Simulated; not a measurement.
# BaWO4: one candidate structure, part 2 of 3

Where does BaWO4 go from the start given, structure listed in a database for this formula (C2/c, No. 15)?

DFT PBE, scalar-relativistic, plane waves, PAW. The steps go on from the part before.

## Step 3: Coarse relaxation

Contents of input.yaml:

```yaml
crystal:
  lattice:
    - [4.0614990892, -6.365982, 0.0]
    - [4.0614990892, 6.365982, 0.0]
    - [-4.0080547132, 0.0, 4.0643706322]
  atoms:
    - { symbol: Ba, position: [0.873702, 0.126298, 0.75] }
    - { symbol: Ba, position: [0.126298, 0.873702, 0.25] }
    - { symbol: W, position: [0.378957, 0.621043, 0.75] }
    - { symbol: W, position: [0.621043, 0.378957, 0.25] }
    - { symbol: O, position: [0.567584, 0.164534, 0.341947] }
    - { symbol: O, position: [0.835466, 0.432416, 0.158053] }
    - { symbol: O, position: [0.432416, 0.835466, 0.658053] }
    - { symbol: O, position: [0.164534, 0.567584, 0.841947] }
    - { symbol: O, position: [0.231046, 0.317223, 0.383674] }
    - { symbol: O, position: [0.682777, 0.768954, 0.116326] }
    - { symbol: O, position: [0.768954, 0.682777, 0.616326] }
    - { symbol: O, position: [0.317223, 0.231046, 0.883674] }
basis:
  ecutwfc: 420
kpoints:
  mp_grid: { grid: [4, 4, 4] }
hamiltonian:
  xc: pbe
scf:
  occupations: { method: gaussian, width: 0.1 }
  lower_state_search: "off"
output:
  forces: true
  stress: true
  eigenvalues: true
relax:
  adjacent_minimum: "off"
  f_tol: 0.04
  max_steps: 70
  cell: { stress_tol: 0.4 }
```

Launch:

```console
dft run input.yaml --threads 1 --pin off --max-ram 2560MiB --backend cpu --events-out ev --progress --plain --runs-dir out
```

Log:

```text
Warning: RAYON_NUM_THREADS=1 ignored (pool sized by the plan → 1); use --threads N
Engine: dft, aarch64-unknown-linux-gnu
Pseudopotentials: kind: paw
Pseudopotential: Ba, paw, valence charge 10, recommended cutoff 420 eV (normal), Ba.paw
Pseudopotential: W, paw, valence charge 14, recommended cutoff 420 eV (normal), W.paw
Pseudopotential: O, paw, valence charge 6, recommended cutoff 420 eV (normal), O.paw
Functional definition: PBE
  parameter kappa = 0.804
  parameter beta = 0.06672455060314922
  exchange = pbe_x(kappa = kappa, mu = beta*pi^2/3)
  correlation = pbe_c(beta = beta)
Crystal: 12 atoms, lattice volume = 210.172 Å³
Basis set: ecut = 420 eV, 4153 PW (Γ), exchange–correlation on 108×108×80 points (8 copies of the dense FFT grid, shifted against one another)
Bands: 60, of which v1, the nominal top of the filled ones, is band 48 counted from 1 (47 counted from 0)
Symmetry: 4 space group operations
Space group: C2/c (ITA 15), of the structure as read, at distance tolerance 5.9e-5 Å
k-points: 24 of 64
Non-local potential: Ba, projectors of the file, l = 0: 3, l = 1: 2, l = 2: 2, l = 3: 2
Non-local potential: W, projectors of the file, l = 0: 3, l = 1: 2, l = 2: 2, l = 3: 1
Non-local potential: O, projectors of the file, l = 0: 2, l = 1: 2, l = 2: 1
PAW form: soft (Blöchl's): semilocal exchange-correlation on the pseudo side does not see the compensation charge
PAW one-centre angular grid: Ba, 194 points (default); XC on 64 Gauss nodes
PAW one-centre angular grid: W, 590 points (default); XC on 64 Gauss nodes
PAW one-centre angular grid: O, 110 points (default); XC on 64 Gauss nodes
Initial density: superposition of atomic densities (neutral atoms: chi_scale 0, normalization atom), corrected by the library's trained network
Initial wavefunctions: pseudopotential atomic-orbital guess
Functional: x = pbe(κ = 0.804, μ = 0.2195149727645171), c = pbe(β = 0.06672455060314922)
SCF iter   1: F=—  HF=-37220.537437 eV  |F-HF|=—  |Δ(HF+E_count)|=         —  Δρ=1.22e-3  dr2=2.93e-3  ethr=1.77e-3  ⟨swp⟩=8.1  Hψ=6462  notcnv=0
preconditioner: auto → Resta (q_TF=auto, 2.394 Å⁻¹)  ε∞=4.5  [insulator: Δε(μ)=4.388 eV  Ē_g=11.941 eV  σ=0.100 eV  W_gap=1.00  n_scr=40 (ndim 8)  ℏωp=22.3 eV  f_vac=0.071  D(μ)=0.00/eV (n_scr^D=0)  ε∞_Penn≈4.5]
SCF iter   2: F=—  HF=-37220.539137 eV  |F-HF|=—  |Δ(HF+E_count)|=   1.70e-3  Δρ=7.66e-4  dr2=7.62e-4  ethr=3.06e-6  ⟨swp⟩=2.0  Hψ=2810  notcnv=0
SCF iter   3: F=—  HF=-37220.539562 eV  |F-HF|=—  |Δ(HF+E_count)|=   4.25e-4  Δρ=3.42e-4  dr2=2.48e-4  ethr=7.94e-7  ⟨swp⟩=2.0  Hψ=1824  notcnv=0
SCF iter   4: F=—  HF=-37220.539809 eV  |F-HF|=—  |Δ(HF+E_count)|=   2.47e-4  Δρ=1.12e-4  dr2=1.88e-5  ethr=2.58e-7  ⟨swp⟩=2.2  Hψ=1929  notcnv=0
SCF iter   5: F=—  HF=-37220.539720 eV  |F-HF|=—  |Δ(HF+E_count)|=   8.96e-5  Δρ=4.29e-5  dr2=5.40e-6  ethr=1.95e-8  ⟨swp⟩=2.0  Hψ=2200  notcnv=0
SCF iter   6: F=—  HF=-37220.539722 eV  |F-HF|=—  |Δ(HF+E_count)|=   2.34e-6  Δρ=2.70e-5  dr2=1.68e-6  ethr=5.62e-9  ⟨swp⟩=2.2  Hψ=2095  notcnv=0
SCF iter   7: F=-37220.539722 eV  HF=-37220.539722 eV  |F-HF|=8.98e-8  |Δ(HF+E_count)|=   1.56e-7  Δρ=6.13e-6  dr2=7.32e-8  ethr=1.04e-10  ⟨swp⟩=10.2  Hψ=7754  notcnv=0
SCF 1 converged in 7 iterations: F = -37220.539722 eV  dr2 = 7.32e-8
relax step   1: F+E_penalty+E_count = -37220.53972188 eV  Δ(F+E_penalty+E_count) = +0.000e0 eV  max|allowed force component| = 9.021e-1 eV/Å  Δτ_max = 0.0000 Å  P = -4.285 GPa  Ω = 210.172 Å³  (7 SCF iters, dr2 threshold 1.00e-7 eV, accepted)
Crystal: 12 atoms, lattice volume = 204.244 Å³
Basis set: ecut = 420 eV, 4031 PW (Γ), exchange–correlation on 108×108×80 points (8 copies of the dense FFT grid, shifted against one another)
Initial density: handed on by an earlier stage of this run
Initial wavefunctions: those handed on with the density
iter 1 solved again at ethr=3.08e-4 eV; its pass at ethr=3.10e-3 eV (dr2=2.96e-1 eV) is discarded
SCF iter   1: F=—  HF=-37220.690993 eV  |F-HF|=—  |Δ(HF+E_count)|=         —  Δρ=1.44e-2  dr2=2.96e-1  ethr=3.08e-4  ⟨swp⟩=1.0  Hψ=8028  notcnv=0
preconditioner: auto → Resta (q_TF=auto, 2.406 Å⁻¹)  ε∞=4.5  [insulator: Δε(μ)=4.552 eV  Ē_g=12.150 eV  σ=0.100 eV  W_gap=1.00  n_scr=36 (ndim 8)  ℏωp=22.7 eV  f_vac=0.051  D(μ)=0.00/eV (n_scr^D=0)  ε∞_Penn≈4.5]
SCF iter   2: F=—  HF=-37220.660471 eV  |F-HF|=—  |Δ(HF+E_count)|=   3.05e-2  Δρ=8.62e-3  dr2=9.08e-2  ethr=3.08e-4  ⟨swp⟩=1.2  Hψ=1446  notcnv=0
SCF iter   3: F=—  HF=-37220.660850 eV  |F-HF|=—  |Δ(HF+E_count)|=   3.79e-4  Δρ=5.35e-3  dr2=6.67e-2  ethr=9.46e-5  ⟨swp⟩=2.0  Hψ=2749  notcnv=0
SCF iter   4: F=—  HF=-37220.649906 eV  |F-HF|=—  |Δ(HF+E_count)|=   1.09e-2  Δρ=7.44e-4  dr2=1.05e-3  ethr=6.94e-5  ⟨swp⟩=2.0  Hψ=2195  notcnv=0
SCF iter   5: F=—  HF=-37220.650357 eV  |F-HF|=—  |Δ(HF+E_count)|=   4.51e-4  Δρ=5.00e-4  dr2=5.07e-4  ethr=1.09e-6  ⟨swp⟩=2.0  Hψ=2559  notcnv=0
SCF iter   6: F=—  HF=-37220.650300 eV  |F-HF|=—  |Δ(HF+E_count)|=   5.70e-5  Δρ=1.34e-4  dr2=4.03e-5  ethr=5.29e-7  ⟨swp⟩=2.0  Hψ=2311  notcnv=0
SCF iter   7: F=—  HF=-37220.650320 eV  |F-HF|=—  |Δ(HF+E_count)|=   1.99e-5  Δρ=3.43e-5  dr2=3.01e-6  ethr=4.20e-8  ⟨swp⟩=2.0  Hψ=2156  notcnv=0
SCF iter   8: F=-37220.650324 eV  HF=-37220.650324 eV  |F-HF|=1.98e-7  |Δ(HF+E_count)|=   3.91e-6  Δρ=6.43e-6  dr2=1.25e-7  ethr=1.25e-9  ⟨swp⟩=9.9  Hψ=7763  notcnv=0
SCF 2 converged in 8 iterations: F = -37220.650324 eV  dr2 = 1.25e-7
relax step   2: F+E_penalty+E_count = -37220.65032413 eV  Δ(F+E_penalty+E_count) = -1.106e-1 eV  max|allowed force component| = 3.905e-1 eV/Å  Δτ_max = 0.1837 Å  P = +0.299 GPa  Ω = 204.244 Å³  energy of the carried Pulay correction = +1.697e-2 eV  (8 SCF iters, dr2 threshold 1.20e-6 eV, accepted)
Crystal: 12 atoms, lattice volume = 207.908 Å³
Basis set: ecut = 420 eV, 4121 PW (Γ), exchange–correlation on 108×108×80 points (8 copies of the dense FFT grid, shifted against one another)
iter 1 solved again at ethr=1.07e-4 eV; its pass at ethr=3.10e-3 eV (dr2=1.02e-1 eV) is discarded
SCF iter   1: F=—  HF=-37220.721944 eV  |F-HF|=—  |Δ(HF+E_count)|=         —  Δρ=6.81e-3  dr2=1.02e-1  ethr=1.07e-4  ⟨swp⟩=1.0  Hψ=6729  notcnv=0
preconditioner: auto → Resta (q_TF=auto, 2.399 Å⁻¹)  ε∞=4.4  [insulator: Δε(μ)=4.611 eV  Ē_g=12.132 eV  σ=0.100 eV  W_gap=1.00  n_scr=36 (ndim 8)  ℏωp=22.5 eV  f_vac=0.062  D(μ)=0.00/eV (n_scr^D=0)  ε∞_Penn≈4.4]
SCF iter   2: F=—  HF=-37220.707969 eV  |F-HF|=—  |Δ(HF+E_count)|=   1.40e-2  Δρ=4.27e-3  dr2=2.41e-2  ethr=1.06e-4  ⟨swp⟩=2.2  Hψ=2092  notcnv=0
SCF iter   3: F=—  HF=-37220.705061 eV  |F-HF|=—  |Δ(HF+E_count)|=   2.91e-3  Δρ=2.01e-3  dr2=9.81e-3  ethr=2.51e-5  ⟨swp⟩=2.0  Hψ=2200  notcnv=0
SCF iter   4: F=—  HF=-37220.703685 eV  |F-HF|=—  |Δ(HF+E_count)|=   1.38e-3  Δρ=3.59e-4  dr2=3.15e-4  ethr=1.02e-5  ⟨swp⟩=2.5  Hψ=2182  notcnv=0
SCF iter   5: F=—  HF=-37220.703672 eV  |F-HF|=—  |Δ(HF+E_count)|=   1.24e-5  Δρ=2.25e-4  dr2=1.14e-4  ethr=3.28e-7  ⟨swp⟩=2.0  Hψ=2576  notcnv=0
SCF iter   6: F=—  HF=-37220.703671 eV  |F-HF|=—  |Δ(HF+E_count)|=   1.30e-6  Δρ=1.16e-4  dr2=3.02e-5  ethr=1.19e-7  ⟨swp⟩=2.0  Hψ=2306  notcnv=0
SCF iter   7: F=—  HF=-37220.703673 eV  |F-HF|=—  |Δ(HF+E_count)|=   2.17e-6  Δρ=2.80e-5  dr2=2.29e-6  ethr=3.15e-8  ⟨swp⟩=2.2  Hψ=2006  notcnv=0
SCF iter   8: F=-37220.703675 eV  HF=-37220.703675 eV  |F-HF|=1.09e-7  |Δ(HF+E_count)|=   1.57e-6  Δρ=5.64e-6  dr2=9.84e-8  ethr=1.25e-9  ⟨swp⟩=8.0  Hψ=6669  notcnv=0
SCF 3 converged in 8 iterations: F = -37220.703675 eV  dr2 = 9.84e-8
relax step   3: F+E_penalty+E_count = -37220.70367499 eV  Δ(F+E_penalty+E_count) = -5.335e-2 eV  max|allowed force component| = 1.629e-1 eV/Å  Δτ_max = 0.0636 Å  P = -0.240 GPa  Ω = 207.908 Å³  energy of the carried Pulay correction = +6.427e-3 eV  (8 SCF iters, dr2 threshold 1.20e-6 eV, accepted)
Crystal: 12 atoms, lattice volume = 208.528 Å³
Basis set: ecut = 420 eV, 4149 PW (Γ), exchange–correlation on 108×108×80 points (8 copies of the dense FFT grid, shifted against one another)
iter 1 solved again at ethr=3.10e-6 eV; its pass at ethr=3.10e-3 eV (dr2=2.98e-3 eV) is discarded
SCF iter   1: F=—  HF=-37220.707622 eV  |F-HF|=—  |Δ(HF+E_count)|=         —  Δρ=1.35e-3  dr2=3.31e-3  ethr=3.10e-6  ⟨swp⟩=2.1  Hψ=6351  notcnv=0
preconditioner: auto → Resta (q_TF=auto, 2.397 Å⁻¹)  ε∞=4.4  [insulator: Δε(μ)=4.709 eV  Ē_g=12.176 eV  σ=0.100 eV  W_gap=1.00  n_scr=36 (ndim 8)  ℏωp=22.4 eV  f_vac=0.062  D(μ)=0.00/eV (n_scr^D=0)  ε∞_Penn≈4.4]
SCF iter   2: F=—  HF=-37220.707177 eV  |F-HF|=—  |Δ(HF+E_count)|=   4.45e-4  Δρ=7.67e-4  dr2=9.14e-4  ethr=3.10e-6  ⟨swp⟩=1.0  Hψ=1440  notcnv=0
SCF iter   3: F=—  HF=-37220.707015 eV  |F-HF|=—  |Δ(HF+E_count)|=   1.62e-4  Δρ=4.24e-4  dr2=4.52e-4  ethr=9.52e-7  ⟨swp⟩=2.0  Hψ=2405  notcnv=0
SCF iter   4: F=—  HF=-37220.706938 eV  |F-HF|=—  |Δ(HF+E_count)|=   7.65e-5  Δρ=9.51e-5  dr2=2.32e-5  ethr=4.71e-7  ⟨swp⟩=2.0  Hψ=2259  notcnv=0
SCF iter   5: F=—  HF=-37220.706939 eV  |F-HF|=—  |Δ(HF+E_count)|=   4.62e-7  Δρ=3.56e-5  dr2=2.45e-6  ethr=2.41e-8  ⟨swp⟩=2.0  Hψ=2242  notcnv=0
SCF iter   6: F=—  HF=-37220.706941 eV  |F-HF|=—  |Δ(HF+E_count)|=   1.97e-6  Δρ=2.77e-5  dr2=1.66e-6  ethr=1.25e-9  ⟨swp⟩=8.2  Hψ=7143  notcnv=0
SCF iter   7: F=-37220.706941 eV  HF=-37220.706941 eV  |F-HF|=5.26e-8  |Δ(HF+E_count)|=   2.36e-7  Δρ=5.13e-6  dr2=4.23e-8  ethr=1.25e-9  ⟨swp⟩=4.7  Hψ=4935  notcnv=0
SCF 4 converged in 7 iterations: F = -37220.706941 eV  dr2 = 4.23e-8
relax step   4: F+E_penalty+E_count = -37220.70694058 eV  Δ(F+E_penalty+E_count) = -3.266e-3 eV  max|allowed force component| = 3.778e-2 eV/Å  Δτ_max = 0.0193 Å  P = -0.090 GPa  Ω = 208.528 Å³  energy of the carried Pulay correction = +4.658e-3 eV  (7 SCF iters, dr2 threshold 1.20e-6 eV, accepted)
Initial wavefunctions: pseudopotential atomic-orbital guess (no wavefunctions were taken with the density)
iter 1 solved again at ethr=1.87e-7 eV; its pass at ethr=3.10e-3 eV (dr2=1.80e-4 eV) is discarded
SCF iter   1: F=—  HF=-37220.702722 eV  |F-HF|=—  |Δ(HF+E_count)|=         —  Δρ=1.06e-4  dr2=2.41e-6  ethr=1.87e-7  ⟨swp⟩=3.3  Hψ=10370  notcnv=0
preconditioner: auto → Resta (q_TF=auto, 2.397 Å⁻¹)  ε∞=4.4  [insulator: Δε(μ)=4.711 eV  Ē_g=12.181 eV  σ=0.100 eV  W_gap=1.00  n_scr=36 (ndim 8)  ℏωp=22.4 eV  f_vac=0.062  D(μ)=0.00/eV (n_scr^D=0)  ε∞_Penn≈4.4]
SCF iter   2: F=—  HF=-37220.702852 eV  |F-HF|=—  |Δ(HF+E_count)|=   1.29e-4  Δρ=5.39e-5  dr2=7.16e-7  ethr=2.51e-9  ⟨swp⟩=2.0  Hψ=2589  notcnv=0
SCF iter   3: F=—  HF=-37220.702889 eV  |F-HF|=—  |Δ(HF+E_count)|=   3.77e-5  Δρ=1.72e-5  dr2=4.48e-7  ethr=7.45e-10  ⟨swp⟩=2.0  Hψ=2352  notcnv=0
SCF iter   4: F=-37220.702890 eV  HF=-37220.702890 eV  |F-HF|=5.65e-9  |Δ(HF+E_count)|=   1.07e-6  Δρ=1.74e-6  dr2=3.19e-9  ethr=8.00e-12  ⟨swp⟩=6.9  Hψ=7987  notcnv=0
SCF 5 converged in 4 iterations: F = -37220.702890 eV  dr2 = 3.19e-9
relax step   5: F+E_penalty+E_count = -37220.70289027 eV  Δ(F+E_penalty+E_count) = +4.050e-3 eV  max|allowed force component| = 3.760e-2 eV/Å  Δτ_max = 0.0000 Å  P = -0.126 GPa  Ω = 208.528 Å³  stress off target by 3.43e-1 GPa  SCF on the basis re-selected at this cell (its energy is not comparable with the rows above)  (4 SCF iters)
basis re-selected at this cell: Δ(F+E_penalty+E_count) = +4.050e-3 eV, ΔP = -0.037 GPa vs the last step (what re-selecting the basis moved, of the pressure what is left beyond the Pulay correction that the steps carried, after the strain that the cell walked since its last selection, with what the two solves' SCF thresholds leave and, on support functions, any second-order correction that the steps lacked; it is no measure of the basis error at this ecutwfc). This SCF's stress stands 3.43e-1 GPa from its target on what of the cell is left free (relax.cell.stress_tol is 4.00e-1 GPa) and its largest allowed force component is 3.76e-2 eV/Å (relax.f_tol is 4.00e-2 eV/Å): within both
SCF converged after 4 iterations
Free energy (F): -37220.702890 eV
Harris-Foulkes:  -37220.702890 eV  (|F-HF|=5.65e-9)
Internal energy: -37220.702890 eV  (E = F + TS)
E sigma→0 (E₀):  -37220.702890 eV
Fermi energy:    7.954016 eV
--- Per-component energies (eV) ---
  E_band       = -760.256477
  E_kinetic    = 2625.545039
  E_local      = -6814.821940  (includes V_loc(G=0)·N_el)
  E_nonlocal   = 496.237689
  E_hartree    = 2516.415665
  E_xc         = -1457.208883
  E_vxc        = -1496.644738  (∫ρ·V_xc dr)
  E_paw        = -28838.441300  (= ΣΔE_a)
  E_vpaw       = -603.420933  (= ΣTr[D̂ρ^β])
  E_aug_tail   = 0.019399  (compensation charges beyond the density's cutoff)
  E_ewald      = -5748.448560
  E_smearing   = -0.000000  (= −TS)
  E_closure    = 0.000000  (closes the sum)
  Σ components = -37220.702890   (vs F -37220.702890, Δ=0.00e0)
--- Forces (eV/Å), atoms counted from 1 ---
  atom   1  Ba     0.00000000    -0.00154774     0.00000000
  atom   2  Ba    -0.00000000     0.00154774     0.00000000
  atom   3  W      0.00000000    -0.03722027     0.00000000
  atom   4  W     -0.00000000     0.03722027     0.00000000
  atom   5  O     -0.02734458     0.00908963    -0.00248446
  atom   6  O      0.02734458     0.00908963     0.00248446
  atom   7  O      0.02734458    -0.00908963     0.00248446
  atom   8  O     -0.02734458    -0.00908963    -0.00248446
  atom   9  O      0.01076462     0.02206024     0.03760332
  atom  10  O     -0.01076462     0.02206024    -0.03760332
  atom  11  O     -0.01076462    -0.02206024    -0.03760332
  atom  12  O      0.01076462    -0.02206024     0.03760332
  max |Σ_I F_I| component: 6.94e-18 eV/Å
--- Stress (GPa, compression-positive) ---
       -0.093815      -0.000000      -0.124182
       -0.000000      -0.003551      -0.000000
       -0.124182      -0.000000      -0.281631
  P = ⅓ Tr σ = -0.1263 GPa (-1.263 kbar)
--- Band table (eV; the first three rows and the last of 24) ---
  k-point 0: bands = ["-67.5085", "-67.5084", "-31.9614", "-31.9599", "-31.9540", "-31.9527", "-31.9483", "-31.9420", "-18.7947", "-18.7222", "-10.8310", "-10.5059", "-10.3471", "-10.1875", "-10.1756", "-10.1557", "-10.0675", "-10.0485", "-4.0662", "-4.0643", "-4.0471", "-3.8698", "-3.8658", "-3.8489", "2.1288", "2.2132", "2.2200", "2.3212", "2.3268", "2.6677", "2.7922", "2.8242", "2.8364", "2.8546", "3.0231", "3.0454", "4.2613", "4.4387", "4.4452", "4.7377", "4.7709", "4.7720", "4.8167", "5.1328", "5.1360", "5.3817", "5.5852", "5.5986", "10.3269", "10.5570", "10.6985", "10.8934", "11.0482", "11.7157", "11.7330", "12.1675", "12.3371", "12.3583", "12.6731", "12.9380"]
  k-point 1: bands = ["-67.5085", "-67.5084", "-31.9613", "-31.9603", "-31.9538", "-31.9529", "-31.9471", "-31.9427", "-18.7822", "-18.7318", "-10.8332", "-10.5578", "-10.2966", "-10.1939", "-10.1892", "-10.1180", "-10.1030", "-10.0414", "-4.0675", "-4.0359", "-4.0202", "-3.9068", "-3.8709", "-3.8523", "2.0523", "2.1110", "2.3065", "2.3831", "2.4494", "2.6266", "2.6674", "2.8011", "2.8480", "2.9604", "3.0178", "3.2858", "4.1504", "4.2720", "4.3659", "4.6704", "4.8791", "4.9024", "4.9168", "5.2061", "5.2419", "5.2445", "5.3265", "5.5127", "10.4767", "10.6359", "10.6756", "10.9710", "11.6317", "11.7000", "12.0543", "12.1203", "12.2551", "12.5264", "12.8443", "13.1146"]
  k-point 2: bands = ["-67.5085", "-67.5085", "-31.9610", "-31.9610", "-31.9534", "-31.9534", "-31.9448", "-31.9448", "-18.7562", "-18.7562", "-10.6889", "-10.6889", "-10.2177", "-10.2177", "-10.1406", "-10.1406", "-10.1272", "-10.1272", "-4.0354", "-4.0354", "-3.9857", "-3.9857", "-3.8749", "-3.8749", "2.2174", "2.2174", "2.3131", "2.3131", "2.5543", "2.5543", "2.7241", "2.7241", "2.8540", "2.8540", "3.2278", "3.2278", "4.2462", "4.2462", "4.4236", "4.4236", "4.9252", "4.9252", "5.0392", "5.0392", "5.2666", "5.2666", "5.3615", "5.3615", "10.4524", "10.4524", "10.8862", "10.8862", "11.7417", "11.7417", "11.9427", "11.9427", "12.5224", "12.5224", "13.0142", "13.0142"]
  k-point 23: bands = ["-67.5085", "-67.5085", "-31.9607", "-31.9607", "-31.9539", "-31.9539", "-31.9446", "-31.9446", "-18.7562", "-18.7562", "-10.6888", "-10.6888", "-10.2146", "-10.2146", "-10.1475", "-10.1475", "-10.1237", "-10.1237", "-4.0362", "-4.0362", "-3.9842", "-3.9842", "-3.8753", "-3.8753", "2.2149", "2.2149", "2.3081", "2.3081", "2.5660", "2.5660", "2.7245", "2.7245", "2.8504", "2.8504", "3.2291", "3.2291", "4.2365", "4.2365", "4.4193", "4.4193", "4.9374", "4.9374", "5.0370", "5.0370", "5.2692", "5.2692", "5.3601", "5.3601", "10.4558", "10.4558", "10.8837", "10.8837", "11.7478", "11.7478", "11.9441", "11.9441", "12.5312", "12.5312", "12.9996", "12.9996"]
--- Relaxed structure (4 steps of the walk, 4 accepted, 1 SCFs on fresh bases) ---
  F+E_penalty+E_count = -37220.70289027 eV   max|allowed force component| = 3.760e-2 eV/Å   (the final SCF, on the basis selected at the relaxed cell)
  cell:  # Å, volume = 208.5282 Å³
    - [4.030087363757581, -6.417026706574407, -0.01835846646864416]
    - [4.030087363757581, 6.417026706574407, -0.01835846646864416]
    - [-3.995427773955273, -2.0100018288255497e-18, 4.049885550694808]
  atoms:
    - { symbol: Ba, position: [0.8749841811202036, 0.12501581887979682, 0.7500000000000002] }
    - { symbol: Ba, position: [0.1250158188797967, 0.8749841811202035, 0.25] }
    - { symbol: W, position: [0.3753643455671143, 0.624635654432886, 0.7500000000000002] }
    - { symbol: W, position: [0.624635654432886, 0.3753643455671142, 0.25] }
    - { symbol: O, position: [0.5825077898478483, 0.17658560153367647, 0.3614844787430011] }
    - { symbol: O, position: [0.8234143984663238, 0.4174922101521518, 0.13851552125699906] }
    - { symbol: O, position: [0.4174922101521519, 0.8234143984663238, 0.6385155212569992] }
    - { symbol: O, position: [0.17658560153367658, 0.5825077898478483, 0.8614844787430012] }
    - { symbol: O, position: [0.2210555430133392, 0.31478080120255436, 0.3961353270454291] }
    - { symbol: O, position: [0.6852191987974459, 0.778944456986661, 0.10386467295457101] }
    - { symbol: O, position: [0.778944456986661, 0.6852191987974459, 0.6038646729545711] }
    - { symbol: O, position: [0.31478080120255447, 0.2210555430133393, 0.8961353270454292] }
```

It took 2.1 min on 1 thread of Arm Neoverse V1, shared host; peak memory 0.61 GiB.

The steps of the relaxation:

```csv
step,E - E(step 1) (eV/cell),largest force component (eV/Å),pressure (GPa),volume (Å³)
1,0.0000,0.9021,-4.28,210.17
2,-0.1106,0.3905,0.30,204.24
3,-0.1640,0.1629,-0.24,207.91
4,-0.1672,0.0378,-0.09,208.53
5,-0.1632,0.0376,-0.13,208.53
```

Step 1 is the start. Step 5 repeats the geometry before it on a plane-wave basis chosen anew for that cell, so its energy need not be comparable with the rows above.

Lengths and angles in the start's conventional setting:

|  | before | after | change |
| --- | --- | --- | --- |
| a (Å) | 8.123 | 8.060 | -0.8 % |
| b (Å) | 12.732 | 12.834 | +0.8 % |
| c (Å) | 5.708 | 5.689 | -0.3 % |
| β (°) | 134.60 | 134.87 | +0.2 % |
| volume (Å³/atom) | 17.51 | 17.38 | -0.8 % |
| shortest distance (Å) | 1.820 | 1.796 | -1.3 % |
| space group (0.01 Å) | C2/c | C2/c | same |

Forces and stress were held to the start's 4 operations: a distortion of lower symmetry was not tested.

(Part 2 of 3 ends here.)
